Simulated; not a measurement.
# AlBGeH (quartet): wB97M-V, B2PLYP over a scan of the distance Al1–H4, cc-pVDZ

How well do these functionals follow the top wave-function level for AlBGeH (quartet) over a scan of the distance Al1–H4?

Program: an electronic-structure code, Gaussian basis. Level of theory: cc-pVDZ, all electrons in the functionals, frozen cores in the correlation of double hybrids and RPA. These are calculated values, not measurements.

Plan: wB97M-V, B2PLYP, at 1.264 Å; 1.412 Å; 1.586 Å; 1.713 Å; 1.914 Å; 2.193 Å; 2.577 Å; 2.918 Å; 3.526 Å; 4.331 Å; 5.329 Å.

20 further runs of the same task are left out: 2 for a mislabelled method, 14 that didn't finish, 4 set aside as unsound or not needed.

## Step 1: What is computed

The geometry derives from a PBE0/def2-TZVP stationary point (not a proven minimum). One bond is set to the value named and the two fragments are kept rigid. No spin-orbit coupling is included. The filled d shell of Ge may be among the frozen orbitals whatever the setting's name suggests; the logs give the count.

4 atoms, charge 0, spin multiplicity 4.

Atoms are counted from 1 here; the program's logs count them from 0.

Bond lengths: Al1–Ge2 2.450 Å, Al1–B3 2.202 Å, Al1–H4 1.586 Å, Ge2–B3 2.069 Å. Angles: Ge2–Al1–B3 52.5°, Ge2–Al1–H4 171.3°, B3–Al1–H4 136.2°, Al1–Ge2–B3 57.6°, Al1–B3–Ge2 69.9°.

No dispersion term is added; wB97M-V holds VV10 nonlocal correlation.

The geometry shown and the zero of energy belong to the point 1.586 Å. The yardstick, UCCSDT(Q), and other wave-function levels (R restricted, U unrestricted, valence and pair active spaces) come from earlier runs.

## Step 2: wB97M-V, 1.264 Å

in.yaml reads:

```yaml
crystal:
  periodic: [false, false, false]
  atoms:
    - {symbol: Al, position_ang: [0.000000, 0.226904, 1.708766]}
    - {symbol: Ge, position_ang: [0.000000, 0.142250, -0.739570]}
    - {symbol: B, position_ang: [0.000000, -1.565094, 0.429463]}
    - {symbol: H, position_ang: [0.000000, 0.461318, 2.950840]}
basis:
  gaussian: {orbitals: cc-pVDZ}
magnetization: {spin_polarized: true, initial_magnetization: 3}
hamiltonian: {xc: {name: wB97M-V}}
output: {orbitals: {seedname: orbitals}}
```

Command:

```
$ dft run in.yaml --threads 1 --pin off --events-out ev --progress --plain --max-ram 2393MiB
```

The log of the run (excerpt; [...] marks lines left out):

```text
Functional definition: wB97M-V
  name "wB97M-V"
  cite "Mardirossian & Head-Gordon, J. Chem. Phys. 144, 214110 (2016) doi:10.1063/1.4952647"
  cite "Becke, J. Chem. Phys. 107, 8554 (1997) doi:10.1063/1.475007"
  cite "Vydrov & Van Voorhis, J. Chem. Phys. 133, 244103 (2010) doi:10.1063/1.3521275"
  # Of w^i u^j: cxij and so on, Table III.
[...]
  gx(w, u) = 1 - cx + cx01*u + cx10*w
  gss(w, u) = css00 + css04*u^4 + css10*w + css20*w^2 + css43*w^4*u^3
  gos(w, u) = cos00 + cos10*w + (cos20 + cos21*u)*w^2 + (cos60 + cos61*u)*w^6
[...]
      + integral(e_c_pw_mod_opposite_spin*gos(b97_w_opposite, b97_u_opposite)) + vv10(b, c)
686 factors; integrals over basis functions are off by at most 1.0e-3 eV
212 factors; integrals over basis functions are off by at most 7.7e-6 eV
[...]
mean field -63797.18998735 eV, -2344.5034887465 hartree, gradient 4.9e-5 eV, S^2 3.757632; 3 other end points of the search recorded, 0 dependent functions left out
reference -63797.19002567 eV, -2344.5034901547 hartree; 27, 24 occupied and 37, 40 virtual orbitals, 686 factors
Total energy: -63797.19002567 eV, -2344.5034901547 hartree
```

Run time: 8.5 s. Hardware: 1 thread of Intel Xeon 6975P-C, shared host.

From the report: ⟨S²⟩ of the determinant 3.758 (pure quartet: 3.75).

## Step 3: wB97M-V, 1.412 Å

in.yaml reads:

```yaml
crystal:
  periodic: [false, false, false]
  atoms:
    - {symbol: Al, position_ang: [0.000000, 0.226656, 1.707451]}
    - {symbol: Ge, position_ang: [0.000000, 0.142002, -0.740885]}
    - {symbol: B, position_ang: [0.000000, -1.565342, 0.428148]}
    - {symbol: H, position_ang: [0.000000, 0.488517, 3.094957]}
basis:
  gaussian: {orbitals: cc-pVDZ}
magnetization: {spin_polarized: true, initial_magnetization: 3}
hamiltonian: {xc: {name: wB97M-V}}
output: {forces: true, orbitals: {seedname: orbitals}}
```

Launched as before.

The log of the run:

```text
Functional definition: wB97M-V
  name "wB97M-V"
  cite "Mardirossian & Head-Gordon, J. Chem. Phys. 144, 214110 (2016) doi:10.1063/1.4952647"
  cite "Becke, J. Chem. Phys. 107, 8554 (1997) doi:10.1063/1.475007"
  cite "Vydrov & Van Voorhis, J. Chem. Phys. 133, 244103 (2010) doi:10.1063/1.3521275"
  # Of w^i u^j: cxij and so on, Table III.
  parameter omega = 0.3/bohr
  parameter cx = 0.15
  parameter cx01 = 1.007
  parameter cx10 = 0.259
  parameter css00 = 0.443
  parameter css04 = -1.437
  parameter css10 = -4.535
  parameter css20 = -3.390
  parameter css43 = 4.278
  parameter cos00 = 1.000
  parameter cos10 = 1.358
  parameter cos20 = 2.924
  parameter cos21 = -8.812
  parameter cos60 = -1.390
  parameter cos61 = 9.142
  parameter b = 6.0
  parameter c = 0.01
  gx(w, u) = 1 - cx + cx01*u + cx10*w
  gss(w, u) = css00 + css04*u^4 + css10*w + css20*w^2 + css43*w^4*u^3
  gos(w, u) = cos00 + cos10*w + (cos20 + cos21*u)*w^2 + (cos60 + cos61*u)*w^6
  exchange = spin_sum(e_x_unif_sr(omega)*gx(b97_w, b97_u_x)) + cx*exact_x_sr(omega) + exact_x_lr(omega)
  correlation = spin_sum(e_c_pw_mod_same_spin*gss(b97_w, b97_u_same))
      + integral(e_c_pw_mod_opposite_spin*gos(b97_w_opposite, b97_u_opposite)) + vv10(b, c)
686 factors; integrals over basis functions are off by at most 9.6e-4 eV
212 factors; integrals over basis functions are off by at most 7.4e-6 eV
mean field evaluation 1: about -63797.1240 eV, gradient 8.9e0 eV
mean field evaluation 2: about -63797.5658 eV, gradient 6.4e0 eV
mean field evaluation 4: about -63797.9635 eV, gradient 5.2e-1 eV
mean field evaluation 8: about -63797.9951 eV, gradient 1.5e-1 eV
mean field evaluation 16: about -63797.9969 eV, gradient 3.0e-4 eV
mean field -63797.99685994 eV, -2344.5331407672 hartree, gradient 5.6e-5 eV, S^2 3.757575; 3 other end points of the search recorded, 0 dependent functions left out
the calculation of the forces begins
reference -63797.99689837 eV, -2344.5331421796 hartree; 27, 24 occupied and 37, 40 virtual orbitals, 686 factors
Total energy: -63797.99689837 eV, -2344.5331421796 hartree
Atom 0 at     0.000000     0.226656     1.707451 Å, force    -0.000000    -0.559087    -3.066147 eV/Å
Atom 1 at     0.000000     0.142002    -0.740885 Å, force     0.000000     0.081947    -0.033348 eV/Å
Atom 2 at     0.000000    -1.565342     0.428148 Å, force     0.000000    -0.139183    -0.008815 eV/Å
Atom 3 at     0.000000     0.488517     3.094957 Å, force     0.000000     0.616324     3.108309 eV/Å
Dipole moment:     0.000000     0.312126     0.192392 e Å
```

It took 8.5 s on 1 thread of Intel Xeon 6975P-C, shared host.

From the report: ⟨S²⟩ of the determinant 3.758 (pure quartet: 3.75).

## Step 4: wB97M-V, 1.586 Å

in.yaml reads:

```yaml
crystal:
  periodic: [false, false, false]
  atoms:
    - {symbol: Al, position_ang: [0.000000, 0.226364, 1.705906]}
    - {symbol: Ge, position_ang: [0.000000, 0.141710, -0.742430]}
    - {symbol: B, position_ang: [0.000000, -1.565634, 0.426603]}
    - {symbol: H, position_ang: [0.000000, 0.520464, 3.264233]}
basis:
  gaussian: {orbitals: cc-pVDZ}
magnetization: {spin_polarized: true, initial_magnetization: 3}
hamiltonian: {xc: {name: wB97M-V}}
output: {forces: true, orbitals: {seedname: orbitals}}
```

Same command.

The log of the run:

```text
Functional definition: wB97M-V
  name "wB97M-V"
  cite "Mardirossian & Head-Gordon, J. Chem. Phys. 144, 214110 (2016) doi:10.1063/1.4952647"
  cite "Becke, J. Chem. Phys. 107, 8554 (1997) doi:10.1063/1.475007"
  cite "Vydrov & Van Voorhis, J. Chem. Phys. 133, 244103 (2010) doi:10.1063/1.3521275"
  # Of w^i u^j: cxij and so on, Table III.
  parameter omega = 0.3/bohr
  parameter cx = 0.15
  parameter cx01 = 1.007
  parameter cx10 = 0.259
  parameter css00 = 0.443
  parameter css04 = -1.437
  parameter css10 = -4.535
  parameter css20 = -3.390
  parameter css43 = 4.278
  parameter cos00 = 1.000
  parameter cos10 = 1.358
  parameter cos20 = 2.924
  parameter cos21 = -8.812
  parameter cos60 = -1.390
  parameter cos61 = 9.142
  parameter b = 6.0
  parameter c = 0.01
  gx(w, u) = 1 - cx + cx01*u + cx10*w
  gss(w, u) = css00 + css04*u^4 + css10*w + css20*w^2 + css43*w^4*u^3
  gos(w, u) = cos00 + cos10*w + (cos20 + cos21*u)*w^2 + (cos60 + cos61*u)*w^6
  exchange = spin_sum(e_x_unif_sr(omega)*gx(b97_w, b97_u_x)) + cx*exact_x_sr(omega) + exact_x_lr(omega)
  correlation = spin_sum(e_c_pw_mod_same_spin*gss(b97_w, b97_u_same))
      + integral(e_c_pw_mod_opposite_spin*gos(b97_w_opposite, b97_u_opposite)) + vv10(b, c)
686 factors; integrals over basis functions are off by at most 8.2e-4 eV
212 factors; integrals over basis functions are off by at most 7.7e-6 eV
mean field evaluation 1: about -63797.3574 eV, gradient 8.8e0 eV
mean field evaluation 2: about -63797.8034 eV, gradient 6.4e0 eV
mean field evaluation 4: about -63798.2046 eV, gradient 5.2e-1 eV
mean field evaluation 8: about -63798.2364 eV, gradient 1.4e-1 eV
mean field evaluation 16: about -63798.2381 eV, gradient 5.4e-4 eV
mean field -63798.23812505 eV, -2344.5420070966 hartree, gradient 4.5e-5 eV, S^2 3.757601; 1 other end points of the search recorded, 0 dependent functions left out
the calculation of the forces begins
reference -63798.23816354 eV, -2344.5420085111 hartree; 27, 24 occupied and 37, 40 virtual orbitals, 686 factors
Total energy: -63798.23816354 eV, -2344.5420085111 hartree
Atom 0 at     0.000000     0.226364     1.705906 Å, force    -0.000000     0.046473     0.073728 eV/Å
Atom 1 at     0.000000     0.141710    -0.742430 Å, force     0.000000     0.103855    -0.044747 eV/Å
Atom 2 at     0.000000    -1.565634     0.426603 Å, force    -0.000000    -0.159884     0.014436 eV/Å
Atom 3 at     0.000000     0.520464     3.264233 Å, force     0.000000     0.009555    -0.043417 eV/Å
Dipole moment:    -0.000000     0.291868     0.119713 e Å
```

It took 9 s on 1 thread of Intel Xeon 6975P-C, shared host.

From the report: ⟨S²⟩ of the determinant 3.758 (pure quartet: 3.75).

## Step 5: wB97M-V, 1.713 Å

in.yaml reads:

```yaml
crystal:
  periodic: [false, false, false]
  atoms:
    - {symbol: Al, position_ang: [0.000000, 0.226151, 1.704776]}
    - {symbol: Ge, position_ang: [0.000000, 0.141497, -0.743560]}
    - {symbol: B, position_ang: [0.000000, -1.565847, 0.425473]}
    - {symbol: H, position_ang: [0.000000, 0.543834, 3.388060]}
basis:
  gaussian: {orbitals: cc-pVDZ}
magnetization: {spin_polarized: true, initial_magnetization: 3}
hamiltonian: {xc: {name: wB97M-V}}
output: {forces: true, orbitals: {seedname: orbitals}}
```

Launched as before.

The log of the run:

```text
Functional definition: wB97M-V
  name "wB97M-V"
  cite "Mardirossian & Head-Gordon, J. Chem. Phys. 144, 214110 (2016) doi:10.1063/1.4952647"
  cite "Becke, J. Chem. Phys. 107, 8554 (1997) doi:10.1063/1.475007"
  cite "Vydrov & Van Voorhis, J. Chem. Phys. 133, 244103 (2010) doi:10.1063/1.3521275"
  # Of w^i u^j: cxij and so on, Table III.
  parameter omega = 0.3/bohr
  parameter cx = 0.15
  parameter cx01 = 1.007
  parameter cx10 = 0.259
  parameter css00 = 0.443
  parameter css04 = -1.437
  parameter css10 = -4.535
  parameter css20 = -3.390
  parameter css43 = 4.278
  parameter cos00 = 1.000
  parameter cos10 = 1.358
  parameter cos20 = 2.924
  parameter cos21 = -8.812
  parameter cos60 = -1.390
  parameter cos61 = 9.142
  parameter b = 6.0
  parameter c = 0.01
  gx(w, u) = 1 - cx + cx01*u + cx10*w
  gss(w, u) = css00 + css04*u^4 + css10*w + css20*w^2 + css43*w^4*u^3
  gos(w, u) = cos00 + cos10*w + (cos20 + cos21*u)*w^2 + (cos60 + cos61*u)*w^6
  exchange = spin_sum(e_x_unif_sr(omega)*gx(b97_w, b97_u_x)) + cx*exact_x_sr(omega) + exact_x_lr(omega)
  correlation = spin_sum(e_c_pw_mod_same_spin*gss(b97_w, b97_u_same))
      + integral(e_c_pw_mod_opposite_spin*gos(b97_w_opposite, b97_u_opposite)) + vv10(b, c)
686 factors; integrals over basis functions are off by at most 7.3e-4 eV
212 factors; integrals over basis functions are off by at most 8.3e-6 eV
mean field evaluation 1: about -63797.2513 eV, gradient 8.8e0 eV
mean field evaluation 2: about -63797.7052 eV, gradient 6.4e0 eV
mean field evaluation 4: about -63798.1092 eV, gradient 5.2e-1 eV
mean field evaluation 8: about -63798.1417 eV, gradient 1.4e-1 eV
mean field evaluation 16: about -63798.1434 eV, gradient 5.3e-4 eV
mean field -63798.14338411 eV, -2344.5385254314 hartree, gradient 4.7e-5 eV, S^2 3.757726; 1 other end points of the search recorded, 0 dependent functions left out
the calculation of the forces begins
reference -63798.14342264 eV, -2344.5385268472 hartree; 27, 24 occupied and 37, 40 virtual orbitals, 686 factors
Total energy: -63798.14342264 eV, -2344.5385268472 hartree
Atom 0 at     0.000000     0.226151     1.704776 Å, force    -0.000000     0.295338     1.344446 eV/Å
Atom 1 at     0.000000     0.141497    -0.743560 Å, force     0.000000     0.119790    -0.058016 eV/Å
Atom 2 at     0.000000    -1.565847     0.425473 Å, force    -0.000000    -0.176214     0.031407 eV/Å
Atom 3 at     0.000000     0.543834     3.388060 Å, force     0.000000    -0.238914    -1.317837 eV/Å
Dipole moment:     0.000000     0.274796     0.057365 e Å
```

Run time: 9.5 s. Hardware: 1 thread of Intel Xeon 6975P-C, shared host.

From the report: ⟨S²⟩ of the determinant 3.758 (pure quartet: 3.75).

From 1.586 Å: +0.095 eV.

## Step 6: wB97M-V, 1.914 Å

in.yaml reads:

```yaml
crystal:
  periodic: [false, false, false]
  atoms:
    - {symbol: Al, position_ang: [0.000000, 0.225814, 1.702989]}
    - {symbol: Ge, position_ang: [0.000000, 0.141160, -0.745347]}
    - {symbol: B, position_ang: [0.000000, -1.566184, 0.423686]}
    - {symbol: H, position_ang: [0.000000, 0.580773, 3.583787]}
basis:
  gaussian: {orbitals: cc-pVDZ}
magnetization: {spin_polarized: true, initial_magnetization: 3}
hamiltonian: {xc: {name: wB97M-V}}
output: {orbitals: {seedname: orbitals}}
```

Same command.

The log of the run (excerpt; [...] marks lines left out):

```text
Functional definition: wB97M-V
  name "wB97M-V"
  cite "Mardirossian & Head-Gordon, J. Chem. Phys. 144, 214110 (2016) doi:10.1063/1.4952647"
  cite "Becke, J. Chem. Phys. 107, 8554 (1997) doi:10.1063/1.475007"
  cite "Vydrov & Van Voorhis, J. Chem. Phys. 133, 244103 (2010) doi:10.1063/1.3521275"
  # Of w^i u^j: cxij and so on, Table III.
[...]
  gx(w, u) = 1 - cx + cx01*u + cx10*w
[...]
686 factors; integrals over basis functions are off by at most 9.5e-4 eV
212 factors; integrals over basis functions are off by at most 1.0e-5 eV
[...]
mean field -63797.75456504 eV, -2344.5242365942 hartree, gradient 3.5e-5 eV, S^2 3.758261; 2 other end points of the search recorded, 0 dependent functions left out
reference -63797.75460366 eV, -2344.5242380133 hartree; 27, 24 occupied and 37, 40 virtual orbitals, 686 factors
Total energy: -63797.75460366 eV, -2344.5242380133 hartree
```

It took 8.5 s on 1 thread of Intel Xeon 6975P-C, shared host.

From the report: ⟨S²⟩ of the determinant 3.758 (pure quartet: 3.75).

From 1.586 Å: +0.484 eV.

## Step 7: wB97M-V, 2.193 Å

in.yaml reads:

```yaml
crystal:
  periodic: [false, false, false]
  atoms:
    - {symbol: Al, position_ang: [0.000000, 0.225346, 1.700510]}
    - {symbol: Ge, position_ang: [0.000000, 0.140692, -0.747826]}
    - {symbol: B, position_ang: [0.000000, -1.566652, 0.421207]}
    - {symbol: H, position_ang: [0.000000, 0.632047, 3.855467]}
basis:
  gaussian: {orbitals: cc-pVDZ}
magnetization: {spin_polarized: true, initial_magnetization: 3}
hamiltonian: {xc: {name: wB97M-V}}
output: {forces: true, orbitals: {seedname: orbitals}}
```

Launched as before.

The log of the run:

```text
Functional definition: wB97M-V
  name "wB97M-V"
  cite "Mardirossian & Head-Gordon, J. Chem. Phys. 144, 214110 (2016) doi:10.1063/1.4952647"
  cite "Becke, J. Chem. Phys. 107, 8554 (1997) doi:10.1063/1.475007"
  cite "Vydrov & Van Voorhis, J. Chem. Phys. 133, 244103 (2010) doi:10.1063/1.3521275"
  # Of w^i u^j: cxij and so on, Table III.
  parameter omega = 0.3/bohr
  parameter cx = 0.15
  parameter cx01 = 1.007
  parameter cx10 = 0.259
  parameter css00 = 0.443
  parameter css04 = -1.437
  parameter css10 = -4.535
  parameter css20 = -3.390
  parameter css43 = 4.278
  parameter cos00 = 1.000
  parameter cos10 = 1.358
  parameter cos20 = 2.924
  parameter cos21 = -8.812
  parameter cos60 = -1.390
  parameter cos61 = 9.142
  parameter b = 6.0
  parameter c = 0.01
  gx(w, u) = 1 - cx + cx01*u + cx10*w
  gss(w, u) = css00 + css04*u^4 + css10*w + css20*w^2 + css43*w^4*u^3
  gos(w, u) = cos00 + cos10*w + (cos20 + cos21*u)*w^2 + (cos60 + cos61*u)*w^6
  exchange = spin_sum(e_x_unif_sr(omega)*gx(b97_w, b97_u_x)) + cx*exact_x_sr(omega) + exact_x_lr(omega)
  correlation = spin_sum(e_c_pw_mod_same_spin*gss(b97_w, b97_u_same))
      + integral(e_c_pw_mod_opposite_spin*gos(b97_w_opposite, b97_u_opposite)) + vv10(b, c)
686 factors; integrals over basis functions are off by at most 1.0e-3 eV
211 factors; integrals over basis functions are off by at most 1.2e-5 eV
mean field evaluation 1: about -63795.9987 eV, gradient 9.1e0 eV
mean field evaluation 2: about -63796.5324 eV, gradient 6.9e0 eV
mean field evaluation 4: about -63796.9877 eV, gradient 5.8e-1 eV
mean field evaluation 8: about -63797.0217 eV, gradient 1.7e-1 eV
mean field evaluation 16: about -63797.0247 eV, gradient 1.0e-2 eV
mean field evaluation 32: about -63796.1584 eV, gradient 5.0e0 eV
mean field -63797.02475109 eV, -2344.4974164262 hartree, gradient 6.1e-5 eV, S^2 3.761006; 4 other end points of the search recorded, 0 dependent functions left out
the calculation of the forces begins
reference -63797.02478982 eV, -2344.4974178493 hartree; 27, 24 occupied and 37, 40 virtual orbitals, 686 factors
Total energy: -63797.02478982 eV, -2344.4974178493 hartree
Atom 0 at     0.000000     0.225346     1.700510 Å, force     0.000000     0.586121     2.731739 eV/Å
Atom 1 at     0.000000     0.140692    -0.747826 Å, force     0.000000     0.170430    -0.136879 eV/Å
Atom 2 at     0.000000    -1.566652     0.421207 Å, force    -0.000000    -0.240440     0.081008 eV/Å
Atom 3 at     0.000000     0.632047     3.855467 Å, force    -0.000000    -0.516111    -2.675868 eV/Å
Dipole moment:    -0.000000     0.199864    -0.219620 e Å
```

Run time: 10 s. Hardware: 1 thread of Intel Xeon 6975P-C, shared host.

From the report: ⟨S²⟩ of the determinant 3.761 (pure quartet: 3.75).

From 1.586 Å: +1.213 eV.

## Step 8: wB97M-V, 2.577 Å

in.yaml reads:

```yaml
crystal:
  periodic: [false, false, false]
  atoms:
    - {symbol: Al, position_ang: [0.000000, 0.224702, 1.697097]}
    - {symbol: Ge, position_ang: [0.000000, 0.140048, -0.751239]}
    - {symbol: B, position_ang: [0.000000, -1.567296, 0.417794]}
    - {symbol: H, position_ang: [0.000000, 0.702617, 4.229393]}
basis:
  gaussian: {orbitals: cc-pVDZ}
magnetization: {spin_polarized: true, initial_magnetization: 3}
hamiltonian: {xc: {name: wB97M-V}}
output: {orbitals: {seedname: orbitals}}
```

Launched as before.

The log of the run (excerpt; [...] marks lines left out):

```text
Functional definition: wB97M-V
  name "wB97M-V"
  cite "Mardirossian & Head-Gordon, J. Chem. Phys. 144, 214110 (2016) doi:10.1063/1.4952647"
  cite "Becke, J. Chem. Phys. 107, 8554 (1997) doi:10.1063/1.475007"
  cite "Vydrov & Van Voorhis, J. Chem. Phys. 133, 244103 (2010) doi:10.1063/1.3521275"
  # Of w^i u^j: cxij and so on, Table III.
[...]
  gx(w, u) = 1 - cx + cx01*u + cx10*w
[...]
686 factors; integrals over basis functions are off by at most 8.2e-4 eV
211 factors; integrals over basis functions are off by at most 1.7e-5 eV
[...]
mean field -63796.03447545 eV, -2344.4610244675 hartree, gradient 1.2e-5 eV, S^2 3.907556; 3 other end points of the search recorded, 0 dependent functions left out
reference -63796.03451409 eV, -2344.4610258877 hartree; 27, 24 occupied and 37, 40 virtual orbitals, 686 factors
Total energy: -63796.03451409 eV, -2344.4610258877 hartree
```

It took 13 s on 1 thread of Intel Xeon 6975P-C, shared host.

From the report: ⟨S²⟩ of the determinant 3.908 (pure quartet: 3.75).

From 1.586 Å: +2.204 eV.

(Continued in part 2 of 3.)
